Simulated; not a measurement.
# InGa2N3: interstitial Cu, part 3 of 4

What does interstitial Cu do to the electrons of InGa2N3 (Cmc2_1 host)? The defect is relaxed in a supercell and its densities are compared with the perfect crystal's.

DFT PBE, scalar-relativistic, plane waves, PAW.

## 5. Energy-resolved densities of the defect cell

File input.yaml:

```yaml
crystal:
  lattice:
    - [5.004341, 2.886521, 5.390303]
    - [5.004341, -2.886521, -5.390303]
    - [-5.004341, 8.659562, -5.390303]
  atoms:
    - { symbol: In, position: [0.8338950172, 0.002457997, 0.8389087252] }
    - { symbol: In, position: [0.0866839654, 0.5061738552, 0.5924836919] }
    - { symbol: In, position: [0.3407235371, 0.0219133959, 0.3509224436] }
    - { symbol: In, position: [0.5854922682, 0.5062908078, 0.0928870294] }
    - { symbol: In, position: [0.5338700512, 0.2559705637, 0.7908743017] }
    - { symbol: In, position: [0.0325120685, 0.2533277629, 0.2946149093] }
    - { symbol: In, position: [0.7864237424, 0.7577387312, 0.5429370922] }
    - { symbol: In, position: [0.2980265319, 0.757831629, 0.0253978167] }
    - { symbol: Ga, position: [0.7526318239, 0.1758861794, 0.5870284694] }
    - { symbol: Ga, position: [0.5029905227, 0.6731575825, 0.8318614584] }
    - { symbol: Ga, position: [0.2487333132, 0.1736881701, 0.0855370263] }
    - { symbol: Ga, position: [-0.0028241788, 0.6771798241, 0.3404130891] }
    - { symbol: Ga, position: [0.1593317814, 0.3316776828, 0.8342399346] }
    - { symbol: Ga, position: [0.4097566073, 0.8354592223, 0.5859012608] }
    - { symbol: Ga, position: [0.6616984069, 0.3335914079, 0.3358013956] }
    - { symbol: Ga, position: [0.9008526565, 0.839005823, 0.0836037306] }
    - { symbol: Ga, position: [0.8727162826, 0.5832060929, 0.7947480102] }
    - { symbol: Ga, position: [0.1201142981, 0.0854325253, 0.5479046301] }
    - { symbol: Ga, position: [0.3812105339, 0.5761006652, 0.3029413268] }
    - { symbol: Ga, position: [0.620838496, 0.0863121457, 0.0465664602] }
    - { symbol: Ga, position: [0.212112252, 0.9261170317, 0.7938814156] }
    - { symbol: Ga, position: [0.4642162936, 0.4272909004, 0.5493552115] }
    - { symbol: Ga, position: [0.7108974683, 0.9264382214, 0.2979951792] }
    - { symbol: Ga, position: [0.9518000623, 0.4082090904, 0.0391184207] }
    - { symbol: "N", position: [0.3472543504, 0.0082901245, 0.9857543134] }
    - { symbol: "N", position: [0.8463601631, 0.002805254, 0.4890356697] }
    - { symbol: "N", position: [0.6001867022, 0.5013093766, 0.7388606124] }
    - { symbol: "N", position: [0.0942765756, 0.4957333859, 0.2401726464] }
    - { symbol: "N", position: [0.9806353171, 0.6374048452, 0.9863652571] }
    - { symbol: "N", position: [0.2361286222, 0.1415002463, 0.7378703624] }
    - { symbol: "N", position: [0.488723775, 0.6423258152, 0.4921620058] }
    - { symbol: "N", position: [0.7340892875, 0.1400466581, 0.2380360805] }
    - { symbol: "N", position: [0.9601891624, 0.3910571001, 0.7107596628] }
    - { symbol: "N", position: [0.7039869493, 0.8924973413, 0.9582154358] }
    - { symbol: "N", position: [0.4591694188, 0.3871145114, 0.2101295069] }
    - { symbol: "N", position: [0.2075051471, 0.8930423436, 0.4633851418] }
    - { symbol: "N", position: [0.067722565, 0.2474124921, 0.9580857426] }
    - { symbol: "N", position: [0.3193805176, 0.751402661, 0.7103741588] }
    - { symbol: "N", position: [0.5741292541, 0.2576383585, 0.4637350815] }
    - { symbol: "N", position: [0.8157171753, 0.7524816483, 0.2113014644] }
    - { symbol: "N", position: [0.6902971615, 0.3018417735, 0.9977432389] }
    - { symbol: "N", position: [0.1974278526, 0.3034903694, 0.5002108528] }
    - { symbol: "N", position: [0.9470863926, 0.8027777502, 0.7488139004] }
    - { symbol: "N", position: [0.4462502643, 0.7998925964, 0.2499983964] }
    - { symbol: "N", position: [0.6277477679, 0.0540083525, 0.6817824137] }
    - { symbol: "N", position: [0.3823061096, 0.5463127378, 0.9271018987] }
    - { symbol: "N", position: [0.1252181007, 0.05606543, 0.1823887871] }
    - { symbol: "N", position: [0.8772413893, 0.5529255452, 0.4337404575] }
    - { symbol: Cu, position: [0.1570946233, 0.7151427605, 0.1815467196] }
magnetization:
  spin_polarized: true
basis:
  ecutwfc: 420
  fft_grid_basis: typed
kpoints:
  mp_grid: { grid: [2, 2, 2] }
hamiltonian:
  xc: pbe
  pseudopotentials: { kind: paw }
scf:
  occupations: { method: gaussian, width: 0.05 }
  n_extra_bands: 18
output:
  forces: true
  stress: false
  eigenvalues: true
  bader: false
  write_density: false
  volumetric_format: npy
  populations: true
  band_densities:
    - { e_range: [-0.25, 0.25] }
    - { e_range: [-1.2, 0.0] }
    - { e_range: [0.0, 1.2] }
  dos:
    e_range: [-30, 8]
    de: 0.02
    method: { smearing: { sigma: 0.03, scheme: gaussian } }
    projected: { site_lists: { Cu: [Cu], Ga: [Ga], In: [In], "N": ["N"] } }
checkpoint:
  read: start.run
  write: ck
  compress: false
  write_wavefunctions: false
  write_every: 100000
```

Started as:

```sh
$ dft run input.yaml --threads 8 --pin off --max-ram 16384MiB --backend cpu --events-out ev --progress --plain --runs-dir out
```

Output, shortened:

```text
Warning: checkpoint.read: spin seed differs: saved 063a9bcd6937…, current 4e2197ed297b…; the loaded state replaces the seed-built initial guess (but the starting_ns of a DFT+U solve that opens without the state's occupation matrices), so the run may converge into the producing seed's [...]
Warning: RAYON_NUM_THREADS=8 ignored (pool sized by the plan → 8); use --threads N
scf.n_extra_bands = 18 over 226 filled bands (N_el = 451.0): the run solves 244 bands
[...]
Pseudopotentials: kind: paw
Pseudopotential: In, paw, valence charge 13, recommended cutoff 420 eV (normal), In.paw
[...]
    41      N      5.7901     0.0000
    42      N      5.7898     0.0000
    43      N      5.8096     0.0000
    44      N      5.7885     0.0000
    45      N      5.7900     0.0000
    46      N      5.7829     0.0000
    47      N      5.7859     0.0000
    48     Cu     18.1850     0.0000
  spilling = 0.002212 (of n_electrons = 451.000000)
--- Band densities, each state counted as filled ---
  window                                       electrons  max residual (eV)  cut levels
  e_range: [-0.25, 0.25]             1.000000 + 1.000000             2.1e-6           0
  e_range: [-1.2, 0]                 0.375000 + 0.375000             1.9e-6           0
  e_range: [0, 1.2]                  4.750000 + 4.750000             3.1e-6           0
```

Run time: 1.8 min. Hardware: 8 threads of Intel Xeon 6975P-C (Granite Rapids), shared host; peak memory 7.8 GiB.

A state near the Fermi level.

The state is spread through the supercell, as for a shallow or band-like state: about 35 % lies on the atoms within 3.2 Å of the site, which are 25 % of all atoms. Its character is N 2p (35 %), N 2s (25 %) and In 5s (15 %). The perfect supercell's gap is 0.9 eV at this level.

(Part 3 of 4 ends here.)
